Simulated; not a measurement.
# C₃H₁₀InNO: single points with varied inputs, part 2 of 2

Gaussian basis; the settings change from run to run.

### 8 MP2/def2-SVP

This run has correlated electrons set to all.

Contents of in.yaml:

```yaml
crystal:
  periodic: [false, false, false]
  atoms:
    - {symbol: C, position_ang: [0.682475, -1.652288, -0.392881]}
    - {symbol: C, position_ang: [0.755559, -0.151230, -0.620843]}
    - {symbol: C, position_ang: [0.766978, 0.185033, -2.100427]}
    - {symbol: O, position_ang: [-0.345007, 0.500342, -0.035901]}
    - {symbol: In, position_ang: [-0.537964, 0.772651, 1.924980]}
    - {symbol: N, position_ang: [-2.416792, 1.379172, 2.255742]}
    - {symbol: H, position_ang: [-0.252204, -2.044935, -0.802140]}
    - {symbol: H, position_ang: [1.517987, -2.172169, -0.869457]}
    - {symbol: H, position_ang: [0.712370, -1.886569, 0.676414]}
    - {symbol: H, position_ang: [1.701720, 0.212826, -0.183288]}
    - {symbol: H, position_ang: [-0.152854, -0.174499, -2.569202]}
    - {symbol: H, position_ang: [1.619894, -0.275892, -2.605689]}
    - {symbol: H, position_ang: [0.820280, 1.266028, -2.241775]}
    - {symbol: H, position_ang: [0.724692, 0.424880, 3.008919]}
    - {symbol: H, position_ang: [-2.941053, 1.724682, 1.466354]}
    - {symbol: H, position_ang: [-2.656072, 1.891958, 3.089183]}
basis:
  gaussian: {orbitals: def2-SVP}
hamiltonian: {xc: {name: HF}}
correlation: {method: mp2, electrons: all}
output: {forces: true}
```

Launch:

```
> dft run in.yaml --threads 2 --pin off --events-out ev --progress --plain --max-ram 22528MiB --backend cpu
```

Log (excerpt; [...] marks lines left out):

```text
Functional definition: HF
  name "HF"
  cite "Fock, Z. Phys. 61, 126 (1930) doi:10.1007/BF01340294"
  parent pbe
[...]
1568 factors; integrals over basis functions are off by at most 1.3e-3 eV
[...]
mean field -11911.89569072 eV, -437.7540924611 hartree, gradient 2.5e-6 eV, S^2 0.000000; 0 other end points of the search recorded, 0 dependent functions left out
reference -11911.89569072 eV, -437.7540924611 hartree; 32, 32 occupied and 114, 114 virtual orbitals, 1568 factors
second order -24.98814047 eV of doubles, -0.00000000 eV of singles
[...]
Total energy: -11936.88383119 eV, -438.6723896859 hartree
Atom 0 at     0.682475    -1.652288    -0.392881 Å, force     0.037845     0.057016     0.018499 eV/Å
Atom 1 at     0.755559    -0.151230    -0.620843 Å, force    -0.099092    -0.010825    -0.121707 eV/Å
[...]
Atom 6 at    -0.252204    -2.044935    -0.802140 Å, force    -0.174198    -0.026018    -0.074487 eV/Å
Atom 7 at     1.517987    -2.172169    -0.869457 Å, force     0.157620    -0.098572    -0.089180 eV/Å
Atom 8 at     0.712370    -1.886569     0.676414 Å, force    -0.004597    -0.020136     0.178812 eV/Å
Atom 9 at     1.701720     0.212826    -0.183288 Å, force     0.210807     0.022815     0.053188 eV/Å
Atom 10 at    -0.152854    -0.174499    -2.569202 Å, force    -0.171539    -0.060010    -0.036880 eV/Å
Atom 11 at     1.619894    -0.275892    -2.605689 Å, force     0.163172    -0.084900    -0.096955 eV/Å
Atom 12 at     0.820280     1.266028    -2.241775 Å, force    -0.002978     0.198633     0.002608 eV/Å
Atom 13 at     0.724692     0.424880     3.008919 Å, force     0.081269    -0.018075     0.110161 eV/Å
Atom 14 at    -2.941053     1.724682     1.466354 Å, force    -0.200934     0.105019    -0.208642 eV/Å
Atom 15 at    -2.656072     1.891958     3.089183 Å, force    -0.162010     0.151653     0.247957 eV/Å
Dipole moment:     0.061242     0.166314     0.309533 e Å
```

Wall time 7.5 s (2 threads of AMD EPYC 7R13, shared host).

Largest force 0.449 eV/Å, dipole 1.71 D.

### 9 revPBE0/x2c-TZVPPall

Set apart from the defaults: unrestricted orbitals, atoms shaken by 0.15 Å, high accuracy.

Contents of in.yaml:

```yaml
crystal:
  periodic: [false, false, false]
  atoms:
    - {symbol: C, position_ang: [0.652170, -1.559693, -0.344031]}
    - {symbol: C, position_ang: [0.742847, -0.165575, -0.677382]}
    - {symbol: C, position_ang: [0.606234, 0.090382, -2.107932]}
    - {symbol: O, position_ang: [-0.098040, 0.279419, 0.234593]}
    - {symbol: In, position_ang: [-0.341157, 0.724927, 1.934944]}
    - {symbol: N, position_ang: [-2.393831, 1.330351, 2.325120]}
    - {symbol: H, position_ang: [-0.081525, -2.046097, -1.078614]}
    - {symbol: H, position_ang: [1.629327, -2.162390, -0.688015]}
    - {symbol: H, position_ang: [0.807947, -1.725251, 0.691372]}
    - {symbol: H, position_ang: [1.922747, 0.365935, 0.005024]}
    - {symbol: H, position_ang: [-0.111044, -0.314812, -2.501455]}
    - {symbol: H, position_ang: [1.709820, -0.229341, -2.704160]}
    - {symbol: H, position_ang: [0.875481, 1.339500, -2.038222]}
    - {symbol: H, position_ang: [0.898541, 0.488978, 3.325805]}
    - {symbol: H, position_ang: [-2.808752, 1.602082, 1.290314]}
    - {symbol: H, position_ang: [-2.667279, 1.983286, 2.958576]}
basis:
  gaussian: {orbitals: x2c-TZVPPall}
magnetization: {spin_polarized: true, initial_magnetization: 0}
hamiltonian: {xc: {name: revPBE0}}
accuracy: high
```

Launch:

```
> dft run in.yaml --threads 2 --pin off --events-out ev --progress --plain --max-ram 22528MiB --backend cuda --devices 0, --max-vram 18GiB
```

Log (excerpt; [...] marks lines left out):

```text
Functional definition: revPBE0
  name "revPBE0"
  cite "Zhang & Yang, Phys. Rev. Lett. 80, 890 (1998) doi:10.1103/PhysRevLett.80.890"
  cite "Adamo & Barone, J. Chem. Phys. 110, 6158 (1999) doi:10.1063/1.478522"
  cite "Perdew, Burke & Ernzerhof, Phys. Rev. Lett. 77, 3865 (1996) doi:10.1103/PhysRevLett.77.3865"
[...]
6570 factors; integrals over basis functions are off by at most 1.0e-7 eV
[...]
mean field -166835.95188034 eV, -6131.1081461326 hartree, gradient 2.4e-8 eV, S^2 0.000000; 0 other end points of the search recorded, 0 dependent functions left out
reference -166835.95188533 eV, -6131.1081463160 hartree; 46, 46 occupied and 309, 309 virtual orbitals, 6570 factors
Total energy: -166835.95188533 eV, -6131.1081463160 hartree
Relativity: scalar
```

Wall time 16 s (1 × H100 (card shared with other runs) with 2 threads of AMD EPYC 7R13, shared host); peak host memory 1.7 GiB.

⟨S²⟩ 0.000.

### 10 All runs side by side

```tsv
level	charge	multiplicity	geometry	functions	energy (eV)	time
PBE/ANO-RCC-VTZP	0	1	relaxed	358	-166826.493	7 s
SPW92/def2-SVPD	0	1	scaled	215	-11910.490	2.6 s
SPW92/def2-mTZVPP	0	1	shaken	191	-11898.496	2.9 s
B97/def2-TZVPD	0	3	relaxed	334	-11981.960	22 s
HSE06/def2-TZVP	0	1	shaken	265	-11951.531	16 s
CAM-B3LYP/def2-TZVPD	0	1	relaxed	334	-11984.767	5.5 s
MP2/def2-SVP	0	1	relaxed	146	-11936.884	7.5 s
revPBE0/x2c-TZVPPall	0	1	shaken	355	-166835.952	16 s
```

### 11 Outcome

What follows sums up all 2 parts.

| quantity | value |
| --- | --- |
| runs | 8 |
| quickest | SPW92/def2-SVPD, 2.6 s |
| slowest | B97/def2-TZVPD, 22 s |
| spread of total energies, same state and geometry | 154889.6 eV |
| dipole, same state and geometry | 1.50 to 1.71 D |

B97/def2-TZVPD took 8 times as long as SPW92/def2-SVPD. The jobs differ in tasks and options as well as level. Total energies at one charge and spin differ by 154890 eV between levels, so only differences within one level mean anything. Some of these runs are scalar-relativistic and others not, which shifts the totals of all-electron atoms past neon by eV; core potentials, where a basis has them, take the core out of the total altogether. At the PBE0-D4/def2-TZVP geometry and in the same state, runs without warnings or point charges leave forces up to 0.56 eV/Å (PBE/ANO-RCC-VTZP), against 149.6 eV/Å where the atoms were moved. At that geometry and state the dipole changes by 15 % between the lowest and highest value.
